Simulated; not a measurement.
# InH₃+ (doublet): one geometry, many settings at angle H3–In1–H4 = 159.8°

Aim: run InH₃+ (doublet) at one geometry under a spread of methods and options, and see what each costs and gives.

The runs use an electronic-structure code, Gaussian basis; the settings change from run to run.

32 further runs of the same task are left out: 16 for a known fault of the program, 2 for a mislabelled method, 11 that didn't finish, 3 set aside as unsound or not needed.

## Step 1: What is computed

The geometry derives from a PBE0/def2-TZVP stationary point (not a proven minimum). One angle is set to the value named; bond lengths are kept. No spin-orbit coupling is included. Elements past krypton take def2 core potentials.

4 atoms, charge 1, spin multiplicity 2.

Atoms are counted from 1 here; the program's logs count them from 0.

Bond lengths: In1–H3 1.669 Å, In1–H4 1.668 Å. Angles: H3–In1–H4 159.8°.

Geometry (Å):

```xyz
4
H3In
In    0.0000   -0.0151    0.0004
H     0.0000    2.3367   -0.0685
H     0.0000   -0.3549   -1.6331
H     0.0000   -0.2603    1.6507
```

## Step 2: MP2 on UHF/def2-SVP

Input file in.yaml:

```yaml
crystal:
  periodic: [false, false, false]
  atoms:
    - {symbol: In, position_ang: [0.000000, -0.015113, 0.000447]}
    - {symbol: H, position_ang: [0.000000, 2.336726, -0.068541]}
    - {symbol: H, position_ang: [0.000000, -0.354876, -1.633102]}
    - {symbol: H, position_ang: [0.000000, -0.260291, 1.650717]}
basis:
  gaussian: {orbitals: def2-SVP}
total_charge: 1
magnetization: {spin_polarized: true, initial_magnetization: 1}
correlation: {method: mp2, electrons: all}
```

Launch:

```bash
dft run in.yaml --threads 1 --pin off --events-out ev --progress --plain --max-ram 2393MiB
```

The log of the run:

```text
Functional definition: HF
  name "HF"
  cite "Fock, Z. Phys. 61, 126 (1930) doi:10.1007/BF01340294"
  parent pbe
  exchange = exact_x
  correlation = 0
492 factors; integrals over basis functions are off by at most 6.8e-4 eV
mean field evaluation 1: about -5185.2090 eV, gradient 7.0e0 eV
mean field evaluation 2: about -5185.2244 eV, gradient 7.0e0 eV
mean field evaluation 4: about -5186.1071 eV, gradient 5.9e-1 eV
mean field evaluation 8: about -5186.1150 eV, gradient 8.3e-2 eV
mean field -5186.11527351 eV, -190.5862210264 hartree, gradient 2.5e-6 eV, S^2 0.751824; 0 other end points of the search recorded, 0 dependent functions left out
reference -5186.11527351 eV, -190.5862210264 hartree; 12, 11 occupied and 29, 30 virtual orbitals, 492 factors
second order -2.48033391 eV of doubles, -0.00000000 eV of singles
Total energy: -5188.59560742 eV, -190.6773716164 hartree
```

Wall time 0.33 s (1 thread of Arm Neoverse V2, shared host).

From the report: ⟨S²⟩ of the determinant 0.752 (pure doublet: 0.75).

## Step 3: CCSD on UHF/def2-SVPD

Changes to in.yaml since step 2:

```diff
@@ -8,5 +8,6 @@
 basis:
-  gaussian: {orbitals: def2-SVP}
+  gaussian: {orbitals: def2-SVPD}
 total_charge: 1
 magnetization: {spin_polarized: true, initial_magnetization: 1}
-correlation: {method: mp2, electrons: all}
+correlation: {method: ccsd, electrons: outside_noble_gas}
+scf: {lower_state_search: light}
```

Launched as before.

The log of the run, cut to the lines that bear on the results:

```text
Functional definition: HF
  name "HF"
  cite "Fock, Z. Phys. 61, 126 (1930) doi:10.1007/BF01340294"
  parent pbe
[...]
663 factors; integrals over basis functions are off by at most 3.5e-4 eV
[...]
mean field -5186.14992781 eV, -190.5874945483 hartree, gradient 2.7e-6 eV, S^2 0.751929; 0 other end points of the search recorded, 0 dependent functions left out
9 core orbitals not correlated: weight in the atoms' cores, before any rotation towards them, 0.992 or more for the frozen orbitals, at most 0.005 for the correlated occupied ones
reference -5186.14992781 eV, -190.5874945483 hartree; 3, 2 occupied and 44, 45 virtual orbitals, 663 factors
second order -1.33894800 eV of doubles, -0.00000000 eV of singles
cycle   1  -1.64631746 eV  change   -3.1e-1 eV  update   4.8e-2
[...]
cycle  11  -1.79974086 eV  change   -1.9e-6 eV  update   3.1e-6
Total energy: -5187.94966867 eV, -190.6536338050 hartree
```

Run time: 0.93 s. Hardware: 1 thread of Arm Neoverse V2, shared host.

From the report: ⟨S²⟩ of the determinant 0.752 (pure doublet: 0.75); correlation -1.7997 eV; T1 0.013; largest double amplitude 0.06.

## Step 4: CASSCF(3,3)/def2-SVP

Input file in.yaml:

```yaml
crystal:
  periodic: [false, false, false]
  atoms:
    - {symbol: In, position_ang: [0.000000, -0.015113, 0.000447]}
    - {symbol: H, position_ang: [0.000000, 2.336726, -0.068541]}
    - {symbol: H, position_ang: [0.000000, -0.354876, -1.633102]}
    - {symbol: H, position_ang: [0.000000, -0.260291, 1.650717]}
basis:
  gaussian: {orbitals: def2-SVP, fitting: {mean_field: def2-universal-jkfit}, point_charges: [{charge: 0.50, position_ang: [2.730, -0.144, -0.573]}]}
total_charge: 1
magnetization: {spin_polarized: false, initial_magnetization: 1}
correlation: {active_space: {window: {electrons: 3, orbitals: 3}}}
accuracy: high
output: {forces: true}
```

Same command.

The log of the run, cut to the lines that bear on the results:

```text
Functional definition: HF
  name "HF"
  cite "Fock, Z. Phys. 61, 126 (1930) doi:10.1007/BF01340294"
  parent pbe
[...]
272 factors; integrals over basis functions are off by at most 5.3e-1 eV
[...]
mean field -5183.53112210 eV, -190.4912552135 hartree, gradient 1.5e-8 eV, S^2 0.750000; 0 other end points of the search recorded, 0 dependent functions left out
reference -5183.53112210 eV, -190.4912552135 hartree; 12, 11 occupied and 29, 30 virtual orbitals, 272 factors
state -5183.99718184 eV, -190.5083825931 hartree
[...]
Total energy: -5183.99718184 eV, -190.5083825931 hartree
Atom 0 at     0.000000    -0.015113     0.000447 Å, force    -1.266494    -0.517957    -0.012558 eV/Å
Atom 1 at     0.000000     2.336726    -0.068541 Å, force    -0.020286     0.204464    -0.005107 eV/Å
Atom 2 at     0.000000    -0.354876    -1.633102 Å, force     0.278601     0.228706    -0.362817 eV/Å
Atom 3 at     0.000000    -0.260291     1.650717 Å, force     0.137990     0.190412     0.646049 eV/Å
Dipole moment:    -0.175073     0.278833     0.050383 e Å
```

It took 0.45 s on 1 thread of Arm Neoverse V2, shared host.

From the report: 9 determinants; active occupations 1.97, 1.00, 0.03.

## Step 5: CCSD on ROHF/def2-SVP

Input file in.yaml:

```yaml
crystal:
  periodic: [false, false, false]
  atoms:
    - {symbol: In, position_ang: [0.000000, -0.015113, 0.000447]}
    - {symbol: H, position_ang: [0.000000, 2.336726, -0.068541]}
    - {symbol: H, position_ang: [0.000000, -0.354876, -1.633102]}
    - {symbol: H, position_ang: [0.000000, -0.260291, 1.650717]}
basis:
  gaussian: {orbitals: def2-SVP}
total_charge: 1
magnetization: {spin_polarized: false, initial_magnetization: 1}
correlation: {method: ccsd, electrons: all}
scf: {lower_state_search: full}
```

The command is unchanged.

The log of the run, cut to the lines that bear on the results:

```text
Functional definition: HF
  name "HF"
  cite "Fock, Z. Phys. 61, 126 (1930) doi:10.1007/BF01340294"
  parent pbe
[...]
492 factors; integrals over basis functions are off by at most 6.8e-4 eV
[...]
mean field -5186.10610506 eV, -190.5858840920 hartree, gradient 2.1e-6 eV, S^2 0.750000; 3 other end points of the search recorded, 0 dependent functions left out
[...]
reference -5186.10610506 eV, -190.5858840920 hartree; 12, 11 occupied and 29, 30 virtual orbitals, 492 factors
second order -2.48088380 eV of doubles, -0.00510783 eV of singles
cycle   1  -2.77800374 eV  change   -2.9e-1 eV  update   5.6e-2
[...]
cycle   9  -2.97316325 eV  change    2.8e-5 eV  update   2.0e-5
Total energy: -5189.07926831 eV, -190.6951458261 hartree
```

It took 1 s on 1 thread of Arm Neoverse V2, shared host.

From the report: correlation -2.9732 eV; T1 0.010; largest double amplitude 0.08.

## Step 6: CCSD on UHF/def2-SVP

Changes to in.yaml since step 5:

```diff
@@ -8,6 +8,5 @@
 basis:
-  gaussian: {orbitals: def2-SVP}
+  gaussian: {orbitals: def2-SVP, point_charges: [{charge: -1.00, position_ang: [3.196, -0.178, 0.333]}]}
 total_charge: 1
-magnetization: {spin_polarized: false, initial_magnetization: 1}
+magnetization: {spin_polarized: true, initial_magnetization: 1}
 correlation: {method: ccsd, electrons: all}
-scf: {lower_state_search: full}
```

The command is unchanged.

The log of the run, cut to the lines that bear on the results:

```text
Functional definition: HF
  name "HF"
  cite "Fock, Z. Phys. 61, 126 (1930) doi:10.1007/BF01340294"
  parent pbe
[...]
492 factors; integrals over basis functions are off by at most 6.8e-4 eV
[...]
mean field -5190.88801547 eV, -190.7616160583 hartree, gradient 2.8e-6 eV, S^2 0.751921; 0 other end points of the search recorded, 0 dependent functions left out
reference -5190.88801547 eV, -190.7616160583 hartree; 12, 11 occupied and 29, 30 virtual orbitals, 492 factors
second order -2.46471199 eV of doubles, -0.00000000 eV of singles
cycle   1  -2.75674951 eV  change   -2.9e-1 eV  update   5.6e-2
[...]
cycle  10  -2.94780674 eV  change   -3.3e-6 eV  update   1.4e-5
Total energy: -5193.83582221 eV, -190.8699459578 hartree
```

It took 1.4 s on 1 thread of Arm Neoverse V2, shared host.

From the report: ⟨S²⟩ of the determinant 0.752 (pure doublet: 0.75); correlation -2.9478 eV; T1 0.009; largest double amplitude 0.05.

## Step 7: CCSDT(Q)/B on UHF/def2-SVP

Changes to in.yaml since step 6:

```diff
@@ -8,5 +8,5 @@
 basis:
-  gaussian: {orbitals: def2-SVP, point_charges: [{charge: -1.00, position_ang: [3.196, -0.178, 0.333]}]}
+  gaussian: {orbitals: def2-SVP}
 total_charge: 1
 magnetization: {spin_polarized: true, initial_magnetization: 1}
-correlation: {method: ccsd, electrons: all}
+correlation: {method: ccsdt_q_b, electrons: outside_noble_gas}
```

The command is unchanged.

The log of the run, cut to the lines that bear on the results:

```text
Functional definition: HF
  name "HF"
  cite "Fock, Z. Phys. 61, 126 (1930) doi:10.1007/BF01340294"
  parent pbe
[...]
866 factors; integrals over basis functions are off by at most 2.0e-7 eV
[...]
mean field -5186.11534491 eV, -190.5862236502 hartree, gradient 2.9e-6 eV, S^2 0.751824; 0 other end points of the search recorded, 0 dependent functions left out
9 core orbitals not correlated: weight in the atoms' cores, before any rotation towards them, 0.992 or more for the frozen orbitals, at most 0.005 for the correlated occupied ones
reference -5186.11534491 eV, -190.5862236502 hartree; 3, 2 occupied and 29, 30 virtual orbitals, 866 factors
second order -1.28880224 eV of doubles, -0.00000000 eV of singles
cycle   1  -1.58468003 eV  change   -3.0e-1 eV  update   4.8e-2
[...]
cycle  14  -1.76027262 eV  change    3.3e-7 eV  update   4.0e-7
perturbative correction -0.00045654 eV, -0.0000167774 hartree
Total energy: -5187.87607406 eV, -190.6509292531 hartree
```

It took 3.5 s on 1 thread of Arm Neoverse V2, shared host.

From the report: ⟨S²⟩ of the determinant 0.752 (pure doublet: 0.75); correlation -1.7607 eV; T1 0.014; largest double amplitude 0.08.

## Step 8: The runs in one table

Where basis and cores are those of an earlier FCI/def2-SVP run (-5187.8748 eV), and the state is the same kind, the miss against it is given.

```csv
level,correlated,functions,energy (eV),from FCI (meV),time
MP2 on UHF/def2-SVP,all,41,-5188.5956,,0.33 s
CCSD on UHF/def2-SVPD,outside noble gas,56,-5187.9497,,0.93 s
"CASSCF(3,3)/def2-SVP (beside a point charge)",,41,-5183.9972,,0.45 s
CCSD on ROHF/def2-SVP,all,41,-5189.0793,,1 s
CCSD on UHF/def2-SVP (beside a point charge),all,41,-5193.8358,,1.4 s
CCSDT(Q)/B on UHF/def2-SVP,outside noble gas,41,-5187.8761,-1.3,3.5 s
```

## Step 9: Summary of results

```
quantity                              value
    runs                                  6
quickest        MP2 on UHF/def2-SVP, 0.33 s
 slowest  CCSDT(Q)/B on UHF/def2-SVP, 3.5 s
```

**Reading.** Total energies in different bases, with other cores or another treatment of relativity can't be set against each other. CCSDT(Q)/B on UHF/def2-SVP took 11 times as long as MP2 on UHF/def2-SVP; the jobs differ in more than the method.
